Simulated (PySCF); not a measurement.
# AsF5: electronic structure in real space, part 3 of 3

Aim: take AsF5 and analyse its density (charges, bond critical points, surface potential), see where an electron leaves and enters and measure its response to a uniform field.

PySCF 2.14.0; Gaussian basis, gas phase. The steps go on from the part before.

## (5) Response to an electric field (B3LYP/def2-svpd)

Contents of input.py:

```python
import numpy as np
from pyscf import gto, scf, dft
from pyscf.scf import atom_ks, atom_hf
from scipy.linalg import block_diag

def solve(mol, dm0=None, hcore=None):
    mf = (dft.UKS if mol.spin else dft.RKS)(mol, xc='b3lyp')
    mf.grids.level = 3
    mf = mf.density_fit(auxbasis='def2-universal-jkfit')
    mf.conv_tol, mf.max_cycle = 1e-8, 80
    if hcore is not None:
        mf.get_hcore = lambda *args: hcore
    mf.kernel(dm0)
    if not mf.converged:
        mf = mf.newton().run(mf.mo_coeff, mf.mo_occ, max_cycle=30)
    assert mf.converged, 'SCF not converged'
    return mf

mol = gto.M(atom='''
F     -1.71646     0.00023     0.00088
As     0.00003    -0.00003    -0.00001
F      0.00097     0.86323     1.48852
F     -0.00104     0.85731    -1.49193
F     -0.00004    -1.72088     0.00342
F      1.71646     0.00023    -0.00087
''', basis='def2-svpd', charge=0, spin=0, verbose=4)
field = np.array([0.004, 0.0, 0.0])  # atomic units
mol.set_common_orig(mol.atom_charges() @ mol.atom_coords() / mol.atom_charges().sum())
mf = solve(mol)
out = dict(dm0=mf.make_rdm1(), d0=mf.dip_moment(unit='AU'), e0=mf.e_tot)
for name, sign in (('p', 1), ('m', -1)):
    h = mf.get_hcore() + sign * np.einsum('x,xij->ij', field, mol.intor('int1e_r'))
    mi = solve(mol, mf.make_rdm1(), h)
    out.update({'dm' + name: mi.make_rdm1(), 'd' + name: mi.dip_moment(unit='AU'), 'e' + name: mi.e_tot})
# spherically averaged free atoms, for the promolecule
atm = atom_ks.get_atm_nrks(mol, xc='b3lyp')
pro = block_diag(*[(atm[a[0]][2] * atm[a[0]][3]) @ atm[a[0]][2].T for a in mol._atom])
np.savez('result.npz', pro=pro, **out)
```

Command:

```console
> OMP_NUM_THREADS=1 python input.py
```

Output:

```text
[ENV] PYSCF_TMPDIR <dir>
[ENV] PYSCF_MAX_MEMORY 2200
[INPUT] verbose = 4
[INPUT] num. atoms = 6
[INPUT] num. electrons = 78
[INPUT] charge = 0
[INPUT] spin (= nelec alpha-beta = 2S) = 0
[INPUT] symmetry False subgroup None
[INPUT] Mole.unit = angstrom
[INPUT] Symbol           X                Y                Z      unit          X                Y                Z       unit  Magmom
[INPUT]  1 F     -1.716460000000   0.000230000000   0.000880000000 AA   -3.243639303771   0.000434637009   0.001662958990 Bohr   0.0
[INPUT]  2 As     0.000030000000  -0.000030000000  -0.000010000000 AA    0.000056691784  -0.000056691784  -0.000018897261 Bohr   0.0
[INPUT]  3 F      0.000970000000   0.863230000000   1.488520000000 AA    0.001833034341   1.631268282508   2.812895130938 Bohr   0.0
[INPUT]  4 F     -0.001040000000   0.857310000000  -1.491930000000 AA   -0.001965315170   1.620081103851  -2.819339097022 Bohr   0.0
[INPUT]  5 F     -0.000040000000  -1.720880000000   0.003420000000 AA   -0.000075589045  -3.251991893242   0.006462863346 Bohr   0.0
[INPUT]  6 F      1.716460000000   0.000230000000  -0.000870000000 AA    3.243639303771   0.000434637009  -0.001644061728 Bohr   0.0

nuclear repulsion = 618.575722487166
number of shells = 59
number of NR pGTOs = 245
number of NR cGTOs = 153
basis = def2-svpd
ecp = {}

******** <class 'pyscf.df.df_jk.DFRKS'> ********
method = DFRKS
initial guess = minao
damping factor = 0
level_shift factor = 0
DIIS = <class 'pyscf.scf.diis.CDIIS'>
diis_start_cycle = 1
diis_space = 8
diis_damp = 0
SCF conv_tol = 1e-08
SCF conv_tol_grad = None
SCF max_cycles = 80
direct_scf = False
XC library pyscf.dft.libxc version 7.0.0
    S. Lehtola, C. Steigemann, M. J.T. Oliveira, and M. A.L. Marques.,  SoftwareX 7, 1–5 (2018)
XC functionals = b3lyp
    P. J. Stephens, F. J. Devlin, C. F. Chabalowski, and M. J. Frisch.,  J. Phys. Chem. 98, 11623 (1994)
radial grids:
    Treutler-Ahlrichs [JCP 102, 346 (1995); DOI:10.1063/1.469408] (M4) radial grids

becke partition: Becke, JCP 88, 2547 (1988); DOI:10.1063/1.454033
pruning grids: <function nwchem_prune at 0xf55afed3b6a0>
grids dens level: 3
symmetrized grids: False
atomic radii adjust function: <function treutler_atomic_radii_adjust at 0xf55afed7c5e0>
small_rho_cutoff = 0
Set gradient conv threshold to 0.0001
Initial guess from minao.
tot grids = 91736
******** <class 'pyscf.df.df.DF'> ********
auxbasis = def2-universal-jkfit
init E= -2734.41421499027
  HOMO = -0.493446006295654  LUMO = -0.147821516498302  gap/eV = 9.40492
cycle= 1 E= -2734.31584196724  delta_E= 0.0984  |g|= 1.17  |ddm|= 3.33
  HOMO = -0.376659638646873  LUMO = -0.157494188384525  gap/eV = 5.96380
cycle= 2 E= -2733.92112872043  delta_E= 0.395  |g|= 2.02  |ddm|= 3.44
  HOMO = -0.457071707754194  LUMO = -0.151514153169309  gap/eV = 8.31464
cycle= 3 E= -2734.54460534245  delta_E= -0.623  |g|= 0.0413  |ddm|= 2.05
  HOMO = -0.448647998019933  LUMO = -0.138054377825644  gap/eV = 8.45168
cycle= 4 E= -2734.54479956502  delta_E= -0.000194  |g|= 0.0262  |ddm|= 0.101
  HOMO = -0.451238901335384  LUMO = -0.140999973735187  gap/eV = 8.44203
cycle= 5 E= -2734.5448871076  delta_E= -8.75e-05  |g|= 0.00543  |ddm|= 0.0228
  HOMO = -0.451604654426489  LUMO = -0.14123335699245  gap/eV = 8.44563
cycle= 6 E= -2734.54489105591  delta_E= -3.95e-06  |g|= 0.0023  |ddm|= 0.0054
  HOMO = -0.451581792994362  LUMO = -0.14129756418029  gap/eV = 8.44326
cycle= 7 E= -2734.54489189713  delta_E= -8.41e-07  |g|= 0.000239  |ddm|= 0.00186
  HOMO = -0.451596477029428  LUMO = -0.141296770627872  gap/eV = 8.44369
cycle= 8 E= -2734.54489190472  delta_E= -7.59e-09  |g|= 2.32e-05  |ddm|= 0.000207
  HOMO = -0.451593640860008  LUMO = -0.141297691066236  gap/eV = 8.44358
Extra cycle  E= -2734.54489190456  delta_E= 1.57e-10  |g|= 3.92e-05  |ddm|= 6.26e-05
converged SCF energy = -2734.54489190456
Dipole moment(X, Y, Z, A.U.):  0.00026, -0.00014, -0.00007

******** <class 'pyscf.df.df_jk.DFRKS'> ********
method = DFRKS
initial guess = minao
damping factor = 0
level_shift factor = 0
DIIS = <class 'pyscf.scf.diis.CDIIS'>
diis_start_cycle = 1
diis_space = 8
diis_damp = 0
SCF conv_tol = 1e-08
SCF conv_tol_grad = None
SCF max_cycles = 80
direct_scf = False
XC library pyscf.dft.libxc version 7.0.0
    S. Lehtola, C. Steigemann, M. J.T. Oliveira, and M. A.L. Marques.,  SoftwareX 7, 1–5 (2018)
XC functionals = b3lyp
    P. J. Stephens, F. J. Devlin, C. F. Chabalowski, and M. J. Frisch.,  J. Phys. Chem. 98, 11623 (1994)
radial grids:
    Treutler-Ahlrichs [JCP 102, 346 (1995); DOI:10.1063/1.469408] (M4) radial grids

becke partition: Becke, JCP 88, 2547 (1988); DOI:10.1063/1.454033
pruning grids: <function nwchem_prune at 0xf55afed3b6a0>
grids dens level: 3
symmetrized grids: False
atomic radii adjust function: <function treutler_atomic_radii_adjust at 0xf55afed7c5e0>
small_rho_cutoff = 0
Overwritten attributes  get_hcore  of <class 'pyscf.df.df_jk.DFRKS'>
Set gradient conv threshold to 0.0001
tot grids = 91736
******** <class 'pyscf.df.df.DF'> ********
auxbasis = def2-universal-jkfit
init E= -2734.54489293285
  HOMO = -0.447677901906927  LUMO = -0.141409123965552  gap/eV = 8.33400
cycle= 1 E= -2734.54505714415  delta_E= -0.000164  |g|= 0.0232  |ddm|= 0.0739
  HOMO = -0.451661606442563  LUMO = -0.141372110962554  gap/eV = 8.44341
cycle= 2 E= -2734.54486203184  delta_E= 0.000195  |g|= 0.0423  |ddm|= 0.052
  HOMO = -0.45033591076296  LUMO = -0.141397377223258  gap/eV = 8.40665
cycle= 3 E= -2734.54516088964  delta_E= -0.000299  |g|= 0.00155  |ddm|= 0.0298
  HOMO = -0.450220949693299  LUMO = -0.141391298889995  gap/eV = 8.40368
cycle= 4 E= -2734.54516133341  delta_E= -4.44e-07  |g|= 0.000278  |ddm|= 0.00168
  HOMO = -0.450197281612549  LUMO = -0.141394232167811  gap/eV = 8.40296
cycle= 5 E= -2734.54516133791  delta_E= -4.5e-09  |g|= 0.000238  |ddm|= 0.000378
  HOMO = -0.450201624971062  LUMO = -0.141393408548533  gap/eV = 8.40310
cycle= 6 E= -2734.54516134735  delta_E= -9.44e-09  |g|= 1.24e-05  |ddm|= 0.000184
  HOMO = -0.450201801526543  LUMO = -0.141392602796174  gap/eV = 8.40313
Extra cycle  E= -2734.54516134733  delta_E= 2.27e-11  |g|= 1.58e-05  |ddm|= 2.4e-05
converged SCF energy = -2734.54516134733
Dipole moment(X, Y, Z, A.U.):  0.13446, -0.00014, -0.00006

******** <class 'pyscf.df.df_jk.DFRKS'> ********
method = DFRKS
initial guess = minao
damping factor = 0
level_shift factor = 0
DIIS = <class 'pyscf.scf.diis.CDIIS'>
diis_start_cycle = 1
diis_space = 8
diis_damp = 0
SCF conv_tol = 1e-08
SCF conv_tol_grad = None
SCF max_cycles = 80
direct_scf = False
XC library pyscf.dft.libxc version 7.0.0
    S. Lehtola, C. Steigemann, M. J.T. Oliveira, and M. A.L. Marques.,  SoftwareX 7, 1–5 (2018)
XC functionals = b3lyp
    P. J. Stephens, F. J. Devlin, C. F. Chabalowski, and M. J. Frisch.,  J. Phys. Chem. 98, 11623 (1994)
radial grids:
    Treutler-Ahlrichs [JCP 102, 346 (1995); DOI:10.1063/1.469408] (M4) radial grids

becke partition: Becke, JCP 88, 2547 (1988); DOI:10.1063/1.454033
pruning grids: <function nwchem_prune at 0xf55afed3b6a0>
grids dens level: 3
symmetrized grids: False
atomic radii adjust function: <function treutler_atomic_radii_adjust at 0xf55afed7c5e0>
small_rho_cutoff = 0
Set gradient conv threshold to 0.0001
tot grids = 91736
******** <class 'pyscf.df.df.DF'> ********
auxbasis = def2-universal-jkfit
init E= -2734.5448908763
  HOMO = -0.447658934441879  LUMO = -0.141409415690774  gap/eV = 8.33347
cycle= 1 E= -2734.54505521843  delta_E= -0.000164  |g|= 0.0231  |ddm|= 0.0738
  HOMO = -0.451658584266812  LUMO = -0.141371929561482  gap/eV = 8.44333
cycle= 2 E= -2734.5448605277  delta_E= 0.000195  |g|= 0.0423  |ddm|= 0.0519
  HOMO = -0.450322242143857  LUMO = -0.141397340669872  gap/eV = 8.40627
cycle= 3 E= -2734.54515877415  delta_E= -0.000298  |g|= 0.00155  |ddm|= 0.0297
  HOMO = -0.450206949430331  LUMO = -0.141391340627113  gap/eV = 8.40330
cycle= 4 E= -2734.5451592176  delta_E= -4.43e-07  |g|= 0.000278  |ddm|= 0.00168
  HOMO = -0.450183163518546  LUMO = -0.141394256114146  gap/eV = 8.40257
cycle= 5 E= -2734.54515922215  delta_E= -4.55e-09  |g|= 0.000239  |ddm|= 0.000379
  HOMO = -0.450187504672445  LUMO = -0.141393434956336  gap/eV = 8.40271
cycle= 6 E= -2734.54515923161  delta_E= -9.46e-09  |g|= 1.23e-05  |ddm|= 0.000185
  HOMO = -0.450187695261008  LUMO = -0.141392635377556  gap/eV = 8.40274
Extra cycle  E= -2734.54515923159  delta_E= 1.23e-11  |g|= 1.57e-05  |ddm|= 2.4e-05
converged SCF energy = -2734.54515923159
Dipole moment(X, Y, Z, A.U.): -0.13393, -0.00014, -0.00007
Spherically averaged atomic KS for {'F', 'As'}

******** <class 'pyscf.scf.atom_ks.AtomSphAverageRKS'> ********
method = AtomSphAverageRKS
initial guess = vsap
damping factor = 0
level_shift factor = 0
diis_start_cycle = 1
diis_space = 12
SCF conv_tol = 1e-09
SCF conv_tol_grad = None
SCF max_cycles = 50
direct_scf = True
direct_scf_tol = 1e-13
XC library pyscf.dft.libxc version 7.0.0
    S. Lehtola, C. Steigemann, M. J.T. Oliveira, and M. A.L. Marques.,  SoftwareX 7, 1–5 (2018)
XC functionals = b3lyp
    P. J. Stephens, F. J. Devlin, C. F. Chabalowski, and M. J. Frisch.,  J. Phys. Chem. 98, 11623 (1994)
radial grids:
    Treutler-Ahlrichs [JCP 102, 346 (1995); DOI:10.1063/1.469408] (M4) radial grids

becke partition: Becke, JCP 88, 2547 (1988); DOI:10.1063/1.454033
pruning grids: <function nwchem_prune at 0xf55afed3b6a0>
grids dens level: 3
symmetrized grids: False
atomic radii adjust function: <function treutler_atomic_radii_adjust at 0xf55afed7c5e0>
User specified grid scheme (100, 434)
small_rho_cutoff = 0
Set gradient conv threshold to 3.16228e-05
tot grids = 25232
init E= 519.014766348675
cycle= 1 E= 519.014502408982  delta_E= -0.000264  |g|=    0  |ddm|= 0.201
cycle= 2 E= 519.015801063812  delta_E= 0.0013  |g|=    0  |ddm|= 0.193
cycle= 3 E= 519.008971135042  delta_E= -0.00683  |g|=    0  |ddm|= 0.0966
cycle= 4 E= 519.00897349381  delta_E= 2.36e-06  |g|=    0  |ddm|= 0.00951
cycle= 5 E= 519.008957590254  delta_E= -1.59e-05  |g|=    0  |ddm|= 0.00474
cycle= 6 E= 519.008957594472  delta_E= 4.22e-09  |g|=    0  |ddm|= 0.000397
cycle= 7 E= 519.008957566497  delta_E= -2.8e-08  |g|=    0  |ddm|= 0.000216
cycle= 8 E= 519.008957566512  delta_E= 1.52e-11  |g|=    0  |ddm|= 1.95e-05
Extra cycle  E= 519.008957566524  delta_E= 1.25e-11  |g|=    0  |ddm|= 2.16e-05
Atomic HF for atom  F  converged. SCF energy = 519.008957566524

******** <class 'pyscf.scf.atom_ks.AtomSphAverageRKS'> ********
method = AtomSphAverageRKS
initial guess = vsap
damping factor = 0
level_shift factor = 0
diis_start_cycle = 1
diis_space = 12
SCF conv_tol = 1e-09
SCF conv_tol_grad = None
SCF max_cycles = 50
direct_scf = True
direct_scf_tol = 1e-13
XC library pyscf.dft.libxc version 7.0.0
    S. Lehtola, C. Steigemann, M. J.T. Oliveira, and M. A.L. Marques.,  SoftwareX 7, 1–5 (2018)
XC functionals = b3lyp
    P. J. Stephens, F. J. Devlin, C. F. Chabalowski, and M. J. Frisch.,  J. Phys. Chem. 98, 11623 (1994)
radial grids:
    Treutler-Ahlrichs [JCP 102, 346 (1995); DOI:10.1063/1.469408] (M4) radial grids

becke partition: Becke, JCP 88, 2547 (1988); DOI:10.1063/1.454033
pruning grids: <function nwchem_prune at 0xf55afed3b6a0>
grids dens level: 3
symmetrized grids: False
atomic radii adjust function: <function treutler_atomic_radii_adjust at 0xf55afed7c5e0>
User specified grid scheme (100, 434)
small_rho_cutoff = 0
Set gradient conv threshold to 3.16228e-05
tot grids = 22928
init E= -1616.87751755769
cycle= 1 E= -1616.8807631916  delta_E= -0.00325  |g|=    0  |ddm|= 0.432
cycle= 2 E= -1616.88170727202  delta_E= -0.000944  |g|=    0  |ddm|= 0.565
cycle= 3 E= -1616.89569168623  delta_E= -0.014  |g|=    0  |ddm|= 0.287
cycle= 4 E= -1616.89569321537  delta_E= -1.53e-06  |g|=    0  |ddm|= 0.0182
cycle= 5 E= -1616.89569981422  delta_E= -6.6e-06  |g|=    0  |ddm|= 0.00778
cycle= 6 E= -1616.89569982522  delta_E= -1.1e-08  |g|=    0  |ddm|= 0.000739
cycle= 7 E= -1616.89569986858  delta_E= -4.34e-08  |g|=    0  |ddm|= 0.000497
cycle= 8 E= -1616.89569986899  delta_E= -4.06e-10  |g|=    0  |ddm|= 9.58e-05
Extra cycle  E= -1616.895699869  delta_E= -5.91e-12  |g|=    0  |ddm|= 3.55e-05
Atomic HF for atom  As  converged. SCF energy = -1616.895699869
```

It took 62 s on 1 thread of Arm Neoverse N1, shared host; peak memory 0.71 GiB.

## (6) Analysis of result.npz

Change of the density in a field of 0.21 V/Å.

The induced dipole is 0.34 D (along the field); α along this axis, from the fields in both directions, is 34 bohr³ (5.0 Å³).

Electrons gather most on F1 (Hirshfeld charge changes by −0.011 e) and leave F6 most (+0.011 e); 0.034 electrons are displaced in all.

## (7) What came out

The summary covers parts 1 to 3.

```
                                        quantity             value
                 dipole moment (B3LYP/def2-svpd)            0.00 D
                    HOMO, LUMO (B3LYP/def2-svpd)  -12.29, -3.85 eV
polarisability along the field (B3LYP/def2-svpd)        33.5 bohr³
```

In words: At B3LYP/def2-svpd: The highest Hirshfeld charge is on As2 (+0.82 e), the lowest on F1 and F6 (−0.18 e). The geometry was not optimised at these levels.
